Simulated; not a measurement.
# Be3Bi2: one candidate of a structure search, part 2 of 2

Aim: relax a trial structure of Be3Bi2 and see where it ends.

DFT PBE, scalar-relativistic, plane waves, PAW. The steps go on from the part before.

### 4 Full relaxation

The end of the coarse run is made exact in the group found at a tolerance of 0.06 Å and reduced to its primitive cell.

input.yaml reads:

```yaml
crystal:
  lattice:
    - [3.1638827948, 1.8266685833, 2.743652932]
    - [-3.1638827948, 1.8266685833, 2.743652932]
    - [0.0, -3.6533371665, 2.743652932]
  atoms:
    - { symbol: Be, position: [0.2120947405, 0.7879052595, 0.0] }
    - { symbol: Be, position: [0.0, 0.2120947405, 0.7879052595] }
    - { symbol: Be, position: [0.7879052595, 0.0, 0.2120947405] }
    - { symbol: Bi, position: [0.2896709555, 0.2896709555, 0.2896709555] }
    - { symbol: Bi, position: [0.7103290445, 0.7103290445, 0.7103290445] }
basis:
  ecutwfc: 420
kpoints:
  mp_grid: { grid: [12, 12, 12] }
hamiltonian:
  xc: pbe
scf:
  occupations: { method: gaussian, width: 0.1 }
output:
  forces: true
  stress: true
  eigenvalues: true
relax:
  adjacent_minimum: "off"
  f_tol: 0.01
  max_steps: 80
  cell: { stress_tol: 0.05 }
```

Started as:

```console
$ dft run input.yaml --threads 1 --pin off --max-ram 2560MiB --backend cpu --events-out ev --progress --plain --runs-dir out
```

What it wrote:

```text
Warning: RAYON_NUM_THREADS=1 ignored (pool sized by the plan → 1); use --threads N
Engine: dft, aarch64-unknown-linux-gnu
Pseudopotentials: kind: paw
Pseudopotential: Be, paw, valence charge 2, recommended cutoff 420 eV (normal), Be.paw
Pseudopotential: Bi, paw, valence charge 15, recommended cutoff 420 eV (normal), Bi.paw
Functional definition: PBE
  parameter kappa = 0.804
  parameter beta = 0.06672455060314922
  exchange = pbe_x(kappa = kappa, mu = beta*pi^2/3)
  correlation = pbe_c(beta = beta)
Crystal: 5 atoms, lattice volume = 95.139 Å³
Basis set: ecut = 420 eV, 1845 PW (Γ), exchange–correlation on 64×64×64 points (8 copies of the dense FFT grid, shifted against one another)
Bands: 23, of which v1, the nominal top of the filled ones, is band 18 counted from 1 (17 counted from 0)
Symmetry: 6 space group operations
Space group: R32 (ITA 155), of the structure as read, at distance tolerance 4.6e-5 Å
k-points: 189 of 1728 (time reversal used)
Non-local potential: Be, projectors of the file, l = 0: 2, l = 1: 2, l = 2: 1
Non-local potential: Bi, projectors of the file, l = 0: 2, l = 1: 2, l = 2: 2, l = 3: 2
PAW form: soft (Blöchl's): semilocal exchange-correlation on the pseudo side does not see the compensation charge
PAW one-centre angular grid: Be, 110 points (default); XC on 64 Gauss nodes
PAW one-centre angular grid: Bi, 590 points (default); XC on 64 Gauss nodes
Initial density: superposition of atomic densities (neutral atoms: chi_scale 0, normalization atom), corrected by the library's trained network
Initial wavefunctions: pseudopotential atomic-orbital guess
Functional: x = pbe(κ = 0.804, μ = 0.2195149727645171), c = pbe(β = 0.06672455060314922)
SCF iter   1: F=—  HF=-25068.977971 eV  |F-HF|=—  |Δ(HF+E_count)|=         —  Δρ=2.37e-3  dr2=1.10e-2  ethr=1.77e-3  ⟨swp⟩=7.0  Hψ=23788  notcnv=0
preconditioner: auto → Resta (q_TF=auto, 2.320 Å⁻¹)  ε∞=2.7  [insulator: Δε(μ)=0.100 eV  Ē_g=17.569 eV  σ=0.100 eV  W_gap=0.51  n_scr=20 (ndim 8)  ℏωp=22.8 eV  f_vac=0.000  D(μ)=0.08/eV (n_scr^D=0)  ε∞_Penn≈2.7]
SCF iter   2: F=—  HF=-25068.972820 eV  |F-HF|=—  |Δ(HF+E_count)|=   5.15e-3  Δρ=1.13e-3  dr2=1.24e-3  ethr=3.06e-5  ⟨swp⟩=2.0  Hψ=8403  notcnv=0
preconditioner: auto → Kerker (q_TF=auto, 2.320 Å⁻¹)  [metal: Δε(μ)=0.089 eV  Ē_g=17.530 eV  σ=0.100 eV  W_gap=0.47  n_scr=20 (ndim 8)  ℏωp=22.8 eV  f_vac=0.000  D(μ)=0.09/eV (n_scr^D=0)]
SCF iter   3: F=—  HF=-25068.972784 eV  |F-HF|=—  |Δ(HF+E_count)|=   3.65e-5  Δρ=5.93e-4  dr2=4.14e-4  ethr=3.45e-6  ⟨swp⟩=1.9  Hψ=5961  notcnv=0
SCF iter   4: F=—  HF=-25068.972778 eV  |F-HF|=—  |Δ(HF+E_count)|=   5.48e-6  Δρ=1.17e-4  dr2=2.86e-5  ethr=1.15e-6  ⟨swp⟩=2.1  Hψ=5157  notcnv=0
SCF iter   5: F=—  HF=-25068.972761 eV  |F-HF|=—  |Δ(HF+E_count)|=   1.74e-5  Δρ=3.23e-5  dr2=1.45e-6  ethr=7.95e-8  ⟨swp⟩=2.0  Hψ=5181  notcnv=0
SCF iter   6: F=-25068.972761 eV  HF=-25068.972761 eV  |F-HF|=2.46e-9  |Δ(HF+E_count)|=   2.67e-7  Δρ=5.58e-6  dr2=3.57e-8  ethr=2.78e-10  ⟨swp⟩=7.4  Hψ=22460  notcnv=0
SCF 1 converged in 6 iterations: F = -25068.972761 eV  dr2 = 3.57e-8
relax step   1: F+E_penalty+E_count = -25068.97276094 eV  Δ(F+E_penalty+E_count) = +0.000e0 eV  max|allowed force component| = 4.624e-2 eV/Å  Δτ_max = 0.0000 Å  P = -0.025 GPa  Ω = 95.139 Å³  (6 SCF iters, dr2 threshold 1.00e-7 eV, accepted)
Crystal: 5 atoms, lattice volume = 95.415 Å³
Basis set: ecut = 420 eV, 1857 PW (Γ), exchange–correlation on 64×64×64 points (8 copies of the dense FFT grid, shifted against one another)
Initial density: handed on by an earlier stage of this run
Initial wavefunctions: those handed on with the density
iter 1 solved again at ethr=1.19e-6 eV; its pass at ethr=3.10e-3 eV (dr2=4.30e-4 eV) is discarded
SCF iter   1: F=—  HF=-25068.970619 eV  |F-HF|=—  |Δ(HF+E_count)|=         —  Δρ=9.47e-4  dr2=4.33e-4  ethr=1.19e-6  ⟨swp⟩=3.0  Hψ=27801  notcnv=0
preconditioner: auto → Resta (q_TF=auto, 2.319 Å⁻¹)  ε∞=2.7  [insulator: Δε(μ)=0.118 eV  Ē_g=17.536 eV  σ=0.100 eV  W_gap=0.58  n_scr=20 (ndim 8)  ℏωp=22.8 eV  f_vac=0.000  D(μ)=0.08/eV (n_scr^D=0)  ε∞_Penn≈2.7]
SCF iter   2: F=—  HF=-25068.970584 eV  |F-HF|=—  |Δ(HF+E_count)|=   3.52e-5  Δρ=5.05e-4  dr2=1.20e-4  ethr=1.19e-6  ⟨swp⟩=1.0  Hψ=4455  notcnv=0
SCF iter   3: F=—  HF=-25068.970538 eV  |F-HF|=—  |Δ(HF+E_count)|=   4.53e-5  Δρ=8.64e-5  dr2=7.34e-6  ethr=3.35e-7  ⟨swp⟩=1.7  Hψ=5345  notcnv=0
SCF iter   4: F=—  HF=-25068.970536 eV  |F-HF|=—  |Δ(HF+E_count)|=   2.12e-6  Δρ=1.47e-5  dr2=1.57e-7  ethr=2.04e-8  ⟨swp⟩=2.0  Hψ=7721  notcnv=0
SCF iter   5: F=-25068.970536 eV  HF=-25068.970536 eV  |F-HF|=1.24e-9  |Δ(HF+E_count)|=   1.89e-8  Δρ=2.50e-6  dr2=4.98e-9  ethr=3.71e-10  ⟨swp⟩=6.2  Hψ=19933  notcnv=0
SCF 2 converged in 5 iterations: F = -25068.970536 eV  dr2 = 4.98e-9
relax step   2: F+E_penalty+E_count = -25068.97053608 eV  Δ(F+E_penalty+E_count) = +2.225e-3 eV  max|allowed force component| = 1.230e-1 eV/Å  Δτ_max = 0.0273 Å  P = -0.009 GPa  Ω = 95.415 Å³  energy of the carried Pulay correction = -5.600e-5 eV  (5 SCF iters, dr2 threshold 1.34e-7 eV, rejected (line search))
Crystal: 5 atoms, lattice volume = 95.156 Å³
iter 1 solved again at ethr=6.32e-7 eV; its pass at ethr=3.10e-3 eV (dr2=2.28e-4 eV) is discarded
SCF iter   1: F=—  HF=-25068.973132 eV  |F-HF|=—  |Δ(HF+E_count)|=         —  Δρ=6.95e-4  dr2=2.20e-4  ethr=6.32e-7  ⟨swp⟩=3.1  Hψ=27514  notcnv=0
preconditioner: auto → Resta (q_TF=auto, 2.320 Å⁻¹)  ε∞=2.7  [insulator: Δε(μ)=0.100 eV  Ē_g=17.529 eV  σ=0.100 eV  W_gap=0.51  n_scr=20 (ndim 8)  ℏωp=22.8 eV  f_vac=0.000  D(μ)=0.08/eV (n_scr^D=0)  ε∞_Penn≈2.7]
SCF iter   2: F=—  HF=-25068.973117 eV  |F-HF|=—  |Δ(HF+E_count)|=   1.47e-5  Δρ=3.74e-4  dr2=6.15e-5  ethr=6.12e-7  ⟨swp⟩=1.9  Hψ=7383  notcnv=0
SCF iter   3: F=—  HF=-25068.973098 eV  |F-HF|=—  |Δ(HF+E_count)|=   1.94e-5  Δρ=4.09e-5  dr2=1.49e-6  ethr=1.71e-7  ⟨swp⟩=1.0  Hψ=4347  notcnv=0
SCF iter   4: F=—  HF=-25068.973098 eV  |F-HF|=—  |Δ(HF+E_count)|=   1.10e-7  Δρ=9.52e-6  dr2=7.64e-8  ethr=4.14e-9  ⟨swp⟩=2.0  Hψ=7749  notcnv=0
SCF iter   5: F=—  HF=-25068.973098 eV  |F-HF|=—  |Δ(HF+E_count)|=   1.90e-9  Δρ=2.32e-6  dr2=7.14e-9  ethr=2.12e-10  ⟨swp⟩=2.0  Hψ=5851  notcnv=0
SCF iter   6: F=—  HF=-25068.973098 eV  |F-HF|=—  |Δ(HF+E_count)|=  7.42e-10  Δρ=4.69e-7  dr2=1.63e-10  ethr=1.98e-11  ⟨swp⟩=2.0  Hψ=7747  notcnv=0
SCF iter   7: F=-25068.973098 eV  HF=-25068.973098 eV  |F-HF|=3.64e-12  |Δ(HF+E_count)|=  8.37e-11  Δρ=1.00e-7  dr2=6.84e-12  ethr=1.00e-12  ⟨swp⟩=5.0  Hψ=16628  notcnv=0
SCF 3 converged in 7 iterations: F = -25068.973098 eV  dr2 = 6.84e-12
relax step   3: F+E_penalty+E_count = -25068.97309778 eV  Δ(F+E_penalty+E_count) = -3.368e-4 eV  max|allowed force component| = 4.146e-3 eV/Å  Δτ_max = 0.0066 Å  P = +0.003 GPa  Ω = 95.156 Å³  energy of the carried Pulay correction = -3.422e-6 eV  (7 SCF iters, accepted)
Initial wavefunctions: pseudopotential atomic-orbital guess (no wavefunctions were taken with the density)
iter 1 solved again at ethr=1.13e-6 eV; its pass at ethr=3.10e-3 eV (dr2=4.08e-4 eV) is discarded
SCF iter   1: F=—  HF=-25068.973121 eV  |F-HF|=—  |Δ(HF+E_count)|=         —  Δρ=2.71e-6  dr2=3.85e-9  ethr=1.13e-6  ⟨swp⟩=3.4  Hψ=35431  notcnv=0
eigensolver tolerance schedule: the retry pair's looser diagonalisation over-reported the residual by 105940.20 of it (diagonalisation noise at an unbounded share of the residual, at the tolerance the schedule requests for it); recorded, not acted on — ethr = c·dr2/N_el stays at c = 1.0e-1
preconditioner: auto → Resta (q_TF=auto, 2.320 Å⁻¹)  ε∞=2.7  [insulator: Δε(μ)=0.102 eV  Ē_g=17.534 eV  σ=0.100 eV  W_gap=0.52  n_scr=20 (ndim 8)  ℏωp=22.8 eV  f_vac=0.000  D(μ)=0.08/eV (n_scr^D=0)  ε∞_Penn≈2.7]
SCF iter   2: F=—  HF=-25068.973101 eV  |F-HF|=—  |Δ(HF+E_count)|=   1.95e-5  Δρ=1.64e-6  dr2=1.94e-9  ethr=1.07e-11  ⟨swp⟩=3.8  Hψ=12728  notcnv=0
SCF iter   3: F=—  HF=-25068.973101 eV  |F-HF|=—  |Δ(HF+E_count)|=  6.08e-10  Δρ=9.70e-7  dr2=6.00e-10  ethr=5.39e-12  ⟨swp⟩=2.0  Hψ=7729  notcnv=0
SCF iter   4: F=—  HF=-25068.973101 eV  |F-HF|=—  |Δ(HF+E_count)|=  1.96e-10  Δρ=4.77e-7  dr2=1.27e-10  ethr=1.67e-12  ⟨swp⟩=2.3  Hψ=7758  notcnv=0
SCF iter   5: F=-25068.973101 eV  HF=-25068.973101 eV  |F-HF|=2.91e-11  |Δ(HF+E_count)|=  4.37e-11  Δρ=1.30e-7  dr2=9.14e-12  ethr=1.00e-12  ⟨swp⟩=5.7  Hψ=18187  notcnv=0
SCF 4 converged in 5 iterations: F = -25068.973101 eV  dr2 = 9.14e-12
relax step   4: F+E_penalty+E_count = -25068.97310105 eV  Δ(F+E_penalty+E_count) = -3.276e-6 eV  max|allowed force component| = 4.146e-3 eV/Å  Δτ_max = 0.0000 Å  P = +0.003 GPa  Ω = 95.156 Å³  stress off target by 4.36e-3 GPa  SCF on the basis re-selected at this cell (its energy is not comparable with the rows above)  (5 SCF iters)
basis re-selected at this cell: Δ(F+E_penalty+E_count) = -3.276e-6 eV, ΔP = +0.000 GPa vs the last step (what re-selecting the basis moved, of the pressure what is left beyond the Pulay correction that the steps carried, after the strain that the cell walked since its last selection, with what the two solves' SCF thresholds leave and, on support functions, any second-order correction that the steps lacked; it is no measure of the basis error at this ecutwfc). This SCF's stress stands 4.36e-3 GPa from its target on what of the cell is left free (relax.cell.stress_tol is 5.00e-2 GPa) and its largest allowed force component is 4.15e-3 eV/Å (relax.f_tol is 1.00e-2 eV/Å): within both
SCF converged after 5 iterations
Free energy (F): -25068.973101 eV
Harris-Foulkes:  -25068.973101 eV  (|F-HF|=2.91e-11)
Internal energy: -25068.972706 eV  (E = F + TS)
E sigma→0 (E₀):  -25068.972904 eV
Entropy (-TS):   -0.000395 eV (-0.079 meV/atom)
Fermi energy:    9.443903 eV
--- Per-component energies (eV) ---
  E_band       = -194.856569
  E_kinetic    = 661.053882
  E_local      = -3189.598818  (includes V_loc(G=0)·N_el)
  E_nonlocal   = 1131.504446
  E_hartree    = 1062.821796
  E_xc         = -357.430148
  E_vxc        = -345.652398  (∫ρ·V_xc dr)
  E_paw        = -21506.359417  (= ΣΔE_a)
  E_vpaw       = -577.806231  (= ΣTr[D̂ρ^β])
  E_aug_tail   = -0.000887  (compensation charges beyond the density's cutoff)
  E_ewald      = -2870.963560
  E_smearing   = -0.000395  (= −TS)
  E_closure    = 0.000000  (closes the sum)
  Σ components = -25068.973101   (vs F -25068.973101, Δ=0.00e0)
--- Forces (eV/Å), atoms counted from 1 ---
  atom   1  Be    -0.00414582    -0.00000000     0.00000000
  atom   2  Be     0.00207291    -0.00359039     0.00000000
  atom   3  Be     0.00207291     0.00359039    -0.00000000
  atom   4  Bi     0.00000000     0.00000000     0.00034796
  atom   5  Bi     0.00000000    -0.00000000    -0.00034796
  max |Σ_I F_I| component: 3.99e-17 eV/Å
--- Stress (GPa, compression-positive) ---
        0.004361       0.000000       0.000000
        0.000000       0.004361      -0.000000
        0.000000      -0.000000       0.001517
  P = ⅓ Tr σ = 0.0034 GPa (0.034 kbar)
--- Band table (eV; the first three rows and the last of 189) ---
  k-point 0: bands = ["-13.2658", "-13.2048", "-13.2048", "-13.1764", "-13.1764", "-13.1662", "-13.1355", "-13.1355", "-13.1020", "-13.1020", "-3.3470", "-0.4320", "4.5973", "5.6815", "5.6815", "8.0435", "8.0435", "9.6000", "10.9399", "10.9399", "11.1631", "11.8219", "13.1865"]
  k-point 1: bands = ["-13.2654", "-13.2053", "-13.2036", "-13.1769", "-13.1754", "-13.1664", "-13.1363", "-13.1350", "-13.1025", "-13.1019", "-3.3081", "-0.4871", "4.5927", "5.5813", "5.7701", "8.0406", "8.2740", "9.2434", "10.3710", "10.8387", "11.6233", "12.0774", "13.1374"]
  k-point 2: bands = ["-13.2644", "-13.2063", "-13.2001", "-13.1782", "-13.1728", "-13.1666", "-13.1385", "-13.1336", "-13.1038", "-13.1023", "-3.1925", "-0.6505", "4.5720", "5.5272", "5.9156", "8.0602", "8.4556", "8.7283", "9.9169", "10.4878", "11.9155", "12.3368", "13.2040"]
  k-point 188: bands = ["-13.2413", "-13.2012", "-13.1787", "-13.1787", "-13.1715", "-13.1715", "-13.1304", "-13.1304", "-13.1153", "-13.1153", "-1.4069", "-1.2845", "4.0480", "4.6515", "4.8984", "4.8984", "5.5797", "5.5797", "13.6088", "14.9704", "14.9704", "15.7852", "15.7852"]
--- Relaxed structure (3 steps of the walk, 2 accepted, 1 SCFs on fresh bases) ---
  F+E_penalty+E_count = -25068.97310105 eV   max|allowed force component| = 4.146e-3 eV/Å   (the final SCF, on the basis selected at the relaxed cell)
  cell:  # Å, volume = 95.1563 Å³
    - [3.164262176742104, 1.8268876195452701, 2.7434807522178537]
    - [-3.164262176742104, 1.8268876195452701, 2.7434807522178537]
    - [-5.199138081319287e-35, -3.653775239040544, 2.743480752251147]
  atoms:
    - { symbol: Be, position: [0.21196045578777759, 0.7880395442122224, -5.551115123125783e-17] }
    - { symbol: Be, position: [5.551115123125783e-17, 0.21196045578777756, 0.7880395442122223] }
    - { symbol: Be, position: [0.7880395442122226, 5.551115123125783e-17, 0.2119604557877775] }
    - { symbol: Bi, position: [0.28887364120580084, 0.28887364120580084, 0.2888736412058007] }
    - { symbol: Bi, position: [0.7111263587941994, 0.7111263587941994, 0.7111263587941992] }
```

Wall time 5.4 min (1 thread of Arm Neoverse N1, shared host); peak memory 0.6 GiB.

Step by step:

```
step  E - E(step 1) (eV/cell)  largest force component (eV/Å)  pressure (GPa)  volume (Å³)
   1                   0.0000                          0.0462           -0.03        95.14
   2                   0.0022                          0.1230           -0.01        95.42
   3                  -0.0003                          0.0041            0.00        95.16
   4                  -0.0003                          0.0041            0.00        95.16
```

Step 1 is the start. Step 4 repeats the geometry before it on a plane-wave basis chosen anew for that cell, so its energy need not be comparable with the rows above. Step 2 was tried and not accepted.

Lengths and angles in the start's conventional setting:

|  | before | after | change |
| --- | --- | --- | --- |
| a (Å) | 6.328 | 6.329 | 0.0 % |
| b (Å) | 6.328 | 6.329 | 0.0 % |
| c (Å) | 8.231 | 8.230 | 0.0 % |
| volume (Å³/atom) | 19.03 | 19.03 | 0.0 % |
| shortest distance (Å) | 2.325 | 2.323 | -0.1 % |
| space group (0.01 Å) | R32 | R32 | same |

The run keeps the 6 symmetry operations of the start, so it could not have lowered the symmetry.

### 5 Summary of results

This closing draws on all 2 parts. Changes of volume or cell count from the first structure of part 1.

```
                              quantity                                                                       value
symmetry at the end (tolerance 0.05 Å)                                                   space group R32 (No. 155)
                     conventional cell  a = 6.329 Å, b = 6.329 Å, c = 8.230 Å, α = 90.00°, β = 90.00°, γ = 120.00°
                                volume                                                               19.03 Å³/atom
              energy over the elements                                                               +0.48 eV/atom
                       gap on the mesh                                                                none (metal)
```

What this shows: The space group R32 (No. 155) is kept, and the volume per atom grows by 32.2 % from the first guess. With a positive formation energy it can't be a ground state. No finished test with a distortion of lower symmetry is shown, so the end may be a saddle point. Spin-orbit coupling is left out for Bi.
